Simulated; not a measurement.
# F₂H₄OSi₂: one molecule under many settings, part 2 of 2

Gaussian basis; the settings change from run to run. Earlier steps stand in the parts before.

**7. revPBE0/6-31G***

This run has unrestricted orbitals, a grid of angular degree 47, D3(BJ) with three-body dispersion.

in.yaml

```yaml
crystal:
  periodic: [false, false, false]
  atoms:
    - {symbol: O, position_ang: [0.844256, 1.766691, -0.485036]}
    - {symbol: Si, position_ang: [0.969393, 0.137753, -0.453135]}
    - {symbol: F, position_ang: [0.986743, -0.459718, -1.938460]}
    - {symbol: Si, position_ang: [-0.894005, -0.772368, 0.668268]}
    - {symbol: F, position_ang: [-2.133896, 0.202580, 0.333755]}
    - {symbol: H, position_ang: [-0.014158, 2.154901, -0.665145]}
    - {symbol: H, position_ang: [2.284576, -0.163879, 0.153839]}
    - {symbol: H, position_ang: [-1.253017, -2.143889, 0.226622]}
    - {symbol: H, position_ang: [-0.701490, -0.768270, 2.142294]}
basis:
  gaussian: {orbitals: "6-31G*", final_grid: {core_spheres: 20, valence_spheres: 16, degree: 47}}
magnetization: {spin_polarized: true, initial_magnetization: 0}
hamiltonian: {xc: {name: revPBE0}, dispersion: d3bjatm}
output: {forces: true}
```

Started as:

```bash
dft run in.yaml --threads 4 --pin off --events-out ev --progress --plain --max-ram 10444MiB
```

Standard output (excerpt; [...] marks lines left out):

```text
Functional definition: revPBE0
  name "revPBE0"
  cite "Zhang & Yang, Phys. Rev. Lett. 80, 890 (1998) doi:10.1103/PhysRevLett.80.890"
  cite "Adamo & Barone, J. Chem. Phys. 110, 6158 (1999) doi:10.1063/1.478522"
  cite "Perdew, Burke & Ernzerhof, Phys. Rev. Lett. 77, 3865 (1996) doi:10.1103/PhysRevLett.77.3865"
[...]
835 factors; integrals over basis functions are off by at most 9.9e-4 eV
[...]
mean field -23297.21917173 eV, -856.1570131389 hartree, gradient 2.6e-5 eV, S^2 0.000000; 0 other end points of the search recorded, 0 dependent functions left out
[...]
reference -23297.21920864 eV, -856.1570144952 hartree; 29, 29 occupied and 62, 62 virtual orbitals, 835 factors
Total energy: -23297.59740337 eV, -856.1709128953 hartree
Atom 0 at     0.844256     1.766691    -0.485036 Å, force     0.252097     0.583617     0.111479 eV/Å
Atom 1 at     0.969393     0.137753    -0.453135 Å, force    -0.147875    -0.444142     0.496769 eV/Å
Atom 2 at     0.986743    -0.459718    -1.938460 Å, force    -0.003828    -0.263976    -0.572909 eV/Å
Atom 3 at    -0.894005    -0.772368     0.668268 Å, force     0.422622    -0.131578    -0.016361 eV/Å
Atom 4 at    -2.133896     0.202580     0.333755 Å, force    -0.418244     0.356404    -0.131844 eV/Å
Atom 5 at    -0.014158     2.154901    -0.665145 Å, force    -0.259650     0.044512    -0.047343 eV/Å
Atom 6 at     2.284576    -0.163879     0.153839 Å, force     0.049103    -0.002216     0.078282 eV/Å
Atom 7 at    -1.253017    -2.143889     0.226622 Å, force     0.037557    -0.112368    -0.002757 eV/Å
Atom 8 at    -0.701490    -0.768270     2.142294 Å, force     0.068218    -0.030253     0.084684 eV/Å
Dipole moment:    -0.071972    -0.056123     0.201135 e Å
```

Run time: 2.5 s. Hardware: 4 threads of Arm Neoverse V2, shared host; peak memory 0.29 GiB.

Largest force 0.683 eV/Å, dipole 1.06 D, ⟨S²⟩ 0.000.

**8. B2PLYP/def2-mTZVPP**

in.yaml, as its differences from that of step 7:

```diff
@@ -13,5 +13,3 @@
 basis:
-  gaussian: {orbitals: "6-31G*", final_grid: {core_spheres: 20, valence_spheres: 16, degree: 47}}
-magnetization: {spin_polarized: true, initial_magnetization: 0}
-hamiltonian: {xc: {name: revPBE0}, dispersion: d3bjatm}
-output: {forces: true}
+  gaussian: {orbitals: def2-mTZVPP}
+hamiltonian: {xc: {name: B2PLYP}}
```

Launched as before.

Standard output (excerpt; [...] marks lines left out):

```text
Functional definition: B2PLYP
  name "B2PLYP"
  cite "Grimme, J. Chem. Phys. 124, 034108 (2006) doi:10.1063/1.2148954"
  cite "Becke, Phys. Rev. A 38, 3098 (1988) doi:10.1103/PhysRevA.38.3098"
  cite "Lee, Yang & Parr, Phys. Rev. B 37, 785 (1988) doi:10.1103/PhysRevB.37.785"
[...]
1328 factors; integrals over basis functions are off by at most 1.3e-3 eV
[...]
mean field -23289.94250434 eV, -855.8896005446 hartree, gradient 7.2e-6 eV, S^2 0.000000; 0 other end points of the search recorded, 0 dependent functions left out
13 core orbitals not correlated: weight in the atoms' cores, before any rotation towards them, 1.000 or more for the frozen orbitals, at most 0.000 for the correlated occupied ones
reference -23289.94266196 eV, -855.8896063367 hartree; 16, 16 occupied and 117, 117 virtual orbitals, 1328 factors
second order -27.53837297 eV of doubles, -0.00000000 eV of singles
Total energy: -23297.37802266 eV, -856.1628508027 hartree
```

Run time: 1.9 s. Hardware: 4 threads of Arm Neoverse V2, shared host; peak memory 0.32 GiB.

**9. r2SCAN50/x2c-TZVPPall**

in.yaml, as its differences from that of step 8:

```diff
@@ -13,3 +13,4 @@
 basis:
-  gaussian: {orbitals: def2-mTZVPP}
-hamiltonian: {xc: {name: B2PLYP}}
+  gaussian: {orbitals: x2c-TZVPPall}
+hamiltonian: {xc: {name: r2SCAN50}}
+output: {forces: true}
```

Launched as before.

Standard output (excerpt; [...] marks lines left out):

```text
Functional definition: r2SCAN50
  name "r2SCAN50"
  cite "Bursch, Neugebauer, Ehlert & Grimme, J. Chem. Phys. 156, 134105 (2022) doi:10.1063/5.0086040"
  cite "Furness, Kaplan, Ning, Perdew & Sun, J. Phys. Chem. Lett. 11, 8208 (2020) doi:10.1021/acs.jpclett.0c02405"
  cite "Furness, Kaplan, Ning, Perdew & Sun, J. Phys. Chem. Lett. 11, 9248 (2020) doi:10.1021/acs.jpclett.0c03077"
  parent r2scan
[...]
1405 factors; their error is unknown
[...]
mean field -23341.81889298 eV, -857.7960226638 hartree, gradient 4.4e-5 eV, S^2 0.000000; 0 other end points of the search recorded, 0 dependent functions left out
[...]
reference -23341.81889985 eV, -857.7960229163 hartree; 29, 29 occupied and 204, 204 virtual orbitals, 1405 factors
Total energy: -23341.81889985 eV, -857.7960229163 hartree
Relativity: scalar
Atom 0 at     0.844256     1.766691    -0.485036 Å, force    -0.609727    -0.379244    -0.148192 eV/Å
Atom 1 at     0.969393     0.137753    -0.453135 Å, force     0.110591     0.251459    -0.470226 eV/Å
Atom 2 at     0.986743    -0.459718    -1.938460 Å, force    -0.016721     0.304102     0.695301 eV/Å
Atom 3 at    -0.894005    -0.772368     0.668268 Å, force    -0.441596     0.222596    -0.031563 eV/Å
Atom 4 at    -2.133896     0.202580     0.333755 Å, force     0.558345    -0.430162     0.148161 eV/Å
Atom 5 at    -0.014158     2.154901    -0.665145 Å, force     0.635371    -0.275801     0.126417 eV/Å
Atom 6 at     2.284576    -0.163879     0.153839 Å, force    -0.262085     0.038690    -0.121037 eV/Å
Atom 7 at    -1.253017    -2.143889     0.226622 Å, force     0.065301     0.261569     0.075800 eV/Å
Atom 8 at    -0.701490    -0.768270     2.142294 Å, force    -0.039478     0.006791    -0.274660 eV/Å
Dipole moment:    -0.045858    -0.067273     0.233160 e Å
```

Wall time 4.6 s (4 threads of Arm Neoverse V2, shared host); peak memory 0.68 GiB.

Largest force 0.759 eV/Å, dipole 1.19 D.

**10. B97M-V/cc-pVTZ**

This run has charge +1, multiplicity 2, high accuracy, the search for lower states set to full.

in.yaml, as its differences from that of step 9:

```diff
@@ -13,4 +13,8 @@
 basis:
-  gaussian: {orbitals: x2c-TZVPPall}
-hamiltonian: {xc: {name: r2SCAN50}}
+  gaussian: {orbitals: cc-pVTZ}
+total_charge: 1
+magnetization: {spin_polarized: true, initial_magnetization: 1}
+hamiltonian: {xc: {name: B97M-V}}
+accuracy: high
+scf: {lower_state_search: full}
 output: {forces: true}
```

Launched as before.

Standard output (excerpt; [...] marks lines left out):

```text
Functional definition: B97M-V
  name "B97M-V"
  cite "Mardirossian & Head-Gordon, J. Chem. Phys. 142, 074111 (2015) doi:10.1063/1.4907719"
  cite "Becke, J. Chem. Phys. 107, 8554 (1997) doi:10.1063/1.475007"
  cite "Vydrov & Van Voorhis, J. Chem. Phys. 133, 244103 (2010) doi:10.1063/1.3521275"
  # Of w^i u^j: cxij and so on, Table III.
[...]
  gx(w, u) = cx00 + cx01*u + cx02*u^2 + (cx10 + cx11*u)*w
  gss(w, u) = css00 + css02*u^2 + css10*w + (css32*w^3 + css42*w^4)*u^2
  gos(w, u) = cos00 + cos01*u + cos03*u^3 + cos10*w + cos32*w^3*u^2
[...]
      + integral(e_c_pw_mod_opposite_spin*gos(b97_w_opposite, b97_u_opposite)) + vv10(b, c)
3742 factors; integrals over basis functions are off by at most 8.0e-9 eV
[...]
mean field -23292.22832300 eV, -855.9736028310 hartree, gradient 2.3e-8 eV, S^2 0.752170; 3 other end points of the search recorded, 0 dependent functions left out
[...]
Total energy: -23292.22832946 eV, -855.9736030681 hartree
Atom 0 at     0.844256     1.766691    -0.485036 Å, force    -0.763286    -1.335483     0.700061 eV/Å
Atom 1 at     0.969393     0.137753    -0.453135 Å, force     2.342609     1.540285    -2.708720 eV/Å
Atom 2 at     0.986743    -0.459718    -1.938460 Å, force    -0.476239     0.063961     1.197442 eV/Å
Atom 3 at    -0.894005    -0.772368     0.668268 Å, force    -3.196988    -0.535932     1.454292 eV/Å
Atom 4 at    -2.133896     0.202580     0.333755 Å, force     1.221440    -0.423159    -0.080729 eV/Å
Atom 5 at    -0.014158     2.154901    -0.665145 Å, force    -0.001185     0.597579    -0.305390 eV/Å
Atom 6 at     2.284576    -0.163879     0.153839 Å, force    -0.121208    -0.384641     0.415737 eV/Å
Atom 7 at    -1.253017    -2.143889     0.226622 Å, force     0.450836     0.083647    -0.558366 eV/Å
Atom 8 at    -0.701490    -0.768270     2.142294 Å, force     0.544021     0.393744    -0.114326 eV/Å
Dipole moment:     0.086061    -0.204391     0.491001 e Å
```

Wall time 56 s (4 threads of Arm Neoverse V2, shared host); peak memory 1.9 GiB.

Largest force 3.898 eV/Å, ⟨S²⟩ 0.752.

**11. All runs side by side**

| level | charge | multiplicity | geometry | functions | energy (eV) | time |
| --- | --- | --- | --- | --- | --- | --- |
| wB97/def2-TZVPP | 0 | 1 | relaxed | 233 | -23308.267 | 6.5 s |
| wB97X-V/STO-3G | 0 | 1 | relaxed | 37 | -23007.468 | 1.9 s |
| rPW86-PBE/6-31G | 0 | 1 | relaxed | 61 | -23363.425 | 3.3 s |
| RPA/aug-cc-pVDZ | 0 | 1 | relaxed | 159 | -23275.000 | 2.9 s |
| B2GP-PLYP/def2-TZVPP | 0 | 1 | scaled | 233 | -23295.140 | 33 s |
| revPBE0/6-31G* | 0 | 1 | relaxed | 91 | -23297.597 | 2.5 s |
| B2PLYP/def2-mTZVPP | 0 | 1 | relaxed | 146 | -23297.378 | 1.9 s |
| r2SCAN50/x2c-TZVPPall | 0 | 1 | relaxed | 233 | -23341.819 | 4.6 s |
| B97M-V/cc-pVTZ | 1 | 2 | relaxed | 214 | -23292.228 | 56 s |

**12. What came out**

What follows sums up all 2 parts.

| quantity | value |
| --- | --- |
| runs | 9 |
| quickest | wB97X-V/STO-3G, 1.9 s |
| slowest | B97M-V/cc-pVTZ, 56 s |
| spread of total energies, same state and geometry | 356.0 eV |
| dipole, same state and geometry | 0.70 to 1.78 D |

**Reading.** Run time spans a factor of 30, from wB97X-V/STO-3G to B97M-V/cc-pVTZ. The jobs differ in tasks and options as well as level. Total energies at one charge and spin differ by 356 eV between levels, so only differences within one level mean anything. Some of these runs are scalar-relativistic and others not, which shifts the totals of all-electron atoms past neon by eV; core potentials, where a basis has them, take the core out of the total altogether. At the PBE0-D4/def2-TZVP geometry and in the same state, runs without warnings or point charges leave forces up to 4.15 eV/Å (rPW86-PBE/6-31G). At that geometry and state the dipole changes by 156 % between the lowest and highest value.
